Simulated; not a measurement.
# ZrGe4Mo: what a guessed cell relaxes into

Where does this trial cell of ZrGe4Mo go when cell and atoms are let free?

Computed with an electronic-structure code (DFT PBE, scalar-relativistic, plane waves, PAW, unless a step's input says otherwise).

## Step 1: The starting structure

It takes space group F-43m (No. 216, cubic). The conventional cell has a = 7.494 Å, b = 7.494 Å, c = 7.494 Å, α = 90.00°, β = 90.00°, γ = 90.00°. Zr (site symmetry -43m) has 12 Ge at 3.11 Å and 4 Mo at 3.25 Å in its first shell of neighbours. Ge (site symmetry 3m) has 6 Ge at 2.65 Å and 3 Zr at 3.11 Å and 3 Mo at 3.11 Å in its first shell of neighbours. Around Mo (site symmetry -43m) lie 12 Ge at 3.11 Å and 4 Zr at 3.25 Å.

As a file:

```cif
data_structure
_symmetry_space_group_name_H-M 'F-43m'
_symmetry_Int_Tables_number 216
_cell_length_a 7.4941
_cell_length_b 7.4941
_cell_length_c 7.4941
_cell_angle_alpha 90.000
_cell_angle_beta 90.000
_cell_angle_gamma 90.000
_cell_volume 420.87
loop_
_atom_site_label
_atom_site_type_symbol
_atom_site_symmetry_multiplicity
_atom_site_Wyckoff_symbol
_atom_site_fract_x
_atom_site_fract_y
_atom_site_fract_z
_atom_site_occupancy
Zr1 Zr 4 d 0.25000 0.25000 0.75000 1
Ge1 Ge 16 e 0.37505 0.12495 0.12495 1
Mo1 Mo 4 a 0.00000 0.00000 0.00000 1
```

A structure generator made this guess: species swapped into a database cell of YbCdNi4 (F-43m, No. 216), with Zr on the Yb sites, Mo on the Cd sites and Ge on the Ni sites. Its size is a rough estimate.

## Step 2: A first look at the guess

input.yaml reads:

```yaml
crystal:
  lattice:
    - [0.0, 3.74703287, 3.74703287]
    - [3.74703287, 0.0, 3.74703287]
    - [3.74703287, 3.74703287, 0.0]
  atoms:
    - { symbol: Zr, position: [0.25, 0.25, 0.25] }
    - { symbol: Ge, position: [0.62494767, 0.125157, 0.62494767] }
    - { symbol: Ge, position: [0.62494767, 0.62494767, 0.62494767] }
    - { symbol: Ge, position: [0.125157, 0.62494767, 0.62494767] }
    - { symbol: Ge, position: [0.62494767, 0.62494767, 0.125157] }
    - { symbol: Mo, position: [0.0, 0.0, 0.0] }
basis:
  ecutwfc: 420
kpoints:
  mp_grid: { grid: [4, 4, 4] }
hamiltonian:
  xc: pbe
scf:
  occupations: { method: gaussian, width: 0.1 }
  lower_state_search: "off"
output:
  forces: true
  stress: true
  eigenvalues: true
```

Command:

```bash
> dft run input.yaml --threads 1 --pin off --max-ram 2560MiB --backend cpu --events-out ev --progress --plain --runs-dir out
```

Log, shortened:

```text
Warning: RAYON_NUM_THREADS=1 ignored (pool sized by the plan → 1); use --threads N
[...]
Pseudopotentials: kind: paw
Pseudopotential: Zr, paw, valence charge 12, recommended cutoff 420 eV (normal), Zr.paw
Pseudopotential: Ge, paw, valence charge 14, recommended cutoff 420 eV (normal), Ge.paw
Pseudopotential: Mo, paw, valence charge 14, recommended cutoff 420 eV (normal), Mo.paw
Functional definition: PBE
[...]
Crystal: 6 atoms, lattice volume = 105.219 Å³
Basis set: ecut = 420 eV, 2085 PW (Γ), exchange–correlation on 72×72×72 points (8 copies of the dense FFT grid, shifted against one another)
Bands: 50, of which v1, the nominal top of the filled ones, is band 41 counted from 1 (40 counted from 0)
Symmetry: 24 space group operations
Space group: F-43m (ITA 216), of the structure as read, at distance tolerance 4.7e-5 Å
k-points: 8 of 64 (time reversal used)
[...]
SCF iter   1: F=—  HF=-26317.357411 eV  |F-HF|=—  |Δ(HF+E_count)|=         —  Δρ=1.14e-2  dr2=2.38e-1  ethr=1.77e-3  ⟨swp⟩=5.6  Hψ=1278  notcnv=0
[...]
SCF iter   7: F=-26317.327979 eV  HF=-26317.327980 eV  |F-HF|=7.51e-9  |Δ(HF+E_count)|=   6.27e-8  Δρ=3.80e-6  dr2=1.81e-8  ethr=1.22e-10  ⟨swp⟩=8.6  Hψ=1574  notcnv=0
[...]
SCF converged after 7 iterations
Free energy (F): -26317.327979 eV
[...]
E sigma→0 (E₀):  -26317.321732 eV
Entropy (-TS):   -0.012495 eV (-2.082 meV/atom)
Fermi energy:    14.716425 eV
[...]
--- Forces (eV/Å), atoms counted from 1 ---
  atom   1  Zr     0.00000000    -0.00000000     0.00000000
  atom   2  Ge    -0.02350122     0.02350122    -0.02350122
  atom   3  Ge     0.02350122     0.02350122     0.02350122
  atom   4  Ge     0.02350122    -0.02350122    -0.02350122
  atom   5  Ge    -0.02350122    -0.02350122     0.02350122
  atom   6  Mo    -0.00000000     0.00000000     0.00000000
[...]
--- Stress (GPa, compression-positive) ---
        2.294289      -0.000000      -0.000000
       -0.000000       2.294289      -0.000000
        0.000000      -0.000000       2.294289
  P = ⅓ Tr σ = 2.2943 GPa (22.943 kbar)
--- Band table (eV; the first three rows and the last of 8) ---
[...]
```

Run time: 7.2 s. Hardware: 1 thread of Intel Xeon at 2.50GHz (Skylake/Cascade Lake), shared host; peak memory 0.38 GiB.

Read-out: pressure 2.3 GPa, largest force 0.04 eV/Å, gap on this mesh none (metal). The coarse relaxation is skipped.

## Step 3: Spin check on a coarse mesh

input.yaml: that of step 2 with these lines changed.

```diff
@@ -6,3 +6,3 @@
   atoms:
-    - { symbol: Zr, position: [0.25, 0.25, 0.25] }
+    - { symbol: Zr, position: [0.25, 0.25, 0.25], spin: 1.0 }
     - { symbol: Ge, position: [0.62494767, 0.125157, 0.62494767] }
@@ -11,3 +11,3 @@
     - { symbol: Ge, position: [0.62494767, 0.62494767, 0.125157] }
-    - { symbol: Mo, position: [0.0, 0.0, 0.0] }
+    - { symbol: Mo, position: [0.0, 0.0, 0.0], spin: 1.0 }
 basis:
@@ -25 +25,4 @@
   eigenvalues: true
+  populations: true
+magnetization:
+  spin_polarized: true
```

Command:

```bash
> dft run input.yaml --threads 1 --pin off --max-ram 2560MiB --backend cpu --events-out ev --progress --plain --runs-dir out
```

Log, shortened:

```text
[...]
SCF converged after 16 iterations
Magnetization: -0.0000 μB (41.0000 up, 41.0000 down)
Absolute magnetization: 0.0000 μB (∫|ρ↑−ρ↓|, with the PAW one-centre terms)
Spin contamination: 0.0000 ħ² per cell (⟨S²⟩ above its minimum at these occupations)
Per-site moments (μB) at R_I (Å): [(-1.0985554989976196e-6, 1.281537407311399), (8.466788784436715e-7, 1.0924827746738095), (8.466788784154798e-7, 1.0924827746738095), (8.466788785483229e-7, 1.0924827746738095), (8.466788784469776e-7, 1.0924827746738095), (-1.5601714984258897e-5, [...]
Free energy (F): -26317.327980 eV
[...]
E sigma→0 (E₀):  -26317.321732 eV
Entropy (-TS):   -0.012495 eV (-2.082 meV/atom)
Fermi energy:    14.716440 eV
[...]
--- Forces (eV/Å), atoms counted from 1 ---
  atom   1  Zr     0.00000000    -0.00000000    -0.00000000
  atom   2  Ge    -0.02349720     0.02349720    -0.02349720
  atom   3  Ge     0.02349720     0.02349720     0.02349720
  atom   4  Ge     0.02349720    -0.02349720    -0.02349720
  atom   5  Ge    -0.02349720    -0.02349720     0.02349720
  atom   6  Mo    -0.00000000     0.00000000     0.00000000
[...]
--- Stress (GPa, compression-positive) ---
        2.294313      -0.000000       0.000000
       -0.000000       2.294313      -0.000000
        0.000000      -0.000000       2.294313
  P = ⅓ Tr σ = 2.2943 GPa (22.943 kbar)
--- Band table (eV; the first three rows and the last of 16) ---
[...]
--- Löwdin populations: 6 sites ---
  site symbol       q [e]    m [muB]
     0     Zr     11.5203    -0.0000
     1     Ge     14.0799     0.0000
     2     Ge     14.0799     0.0000
     3     Ge     14.0799     0.0000
     4     Ge     14.0799     0.0000
     5     Mo     13.8553    -0.0000
  spilling = 0.003718 (of n_electrons = 82.000000)
```

Wall time 29 s (1 thread of Intel Xeon at 2.50GHz (Skylake/Cascade Lake), shared host); peak memory 0.43 GiB.

Site by site:

| atom | Löwdin electrons |
| --- | --- |
| Zr1 | 11.52 |
| Ge2 | 14.08 |
| Ge3 | 14.08 |
| Ge4 | 14.08 |
| Ge5 | 14.08 |
| Mo6 | 13.86 |

The Löwdin counts miss 0.30 of the 82 electrons, which the atomic orbitals do not span, so they are no charges.

The same cell is solved with trial moments on Mo and Zr. The largest site moment that stays is 0.00 μB and the cell's total 0.00 μB. The workflow keeps spin only above 0.25 μB on a site, so the next run goes without spin.

[end of part 1 of 2]
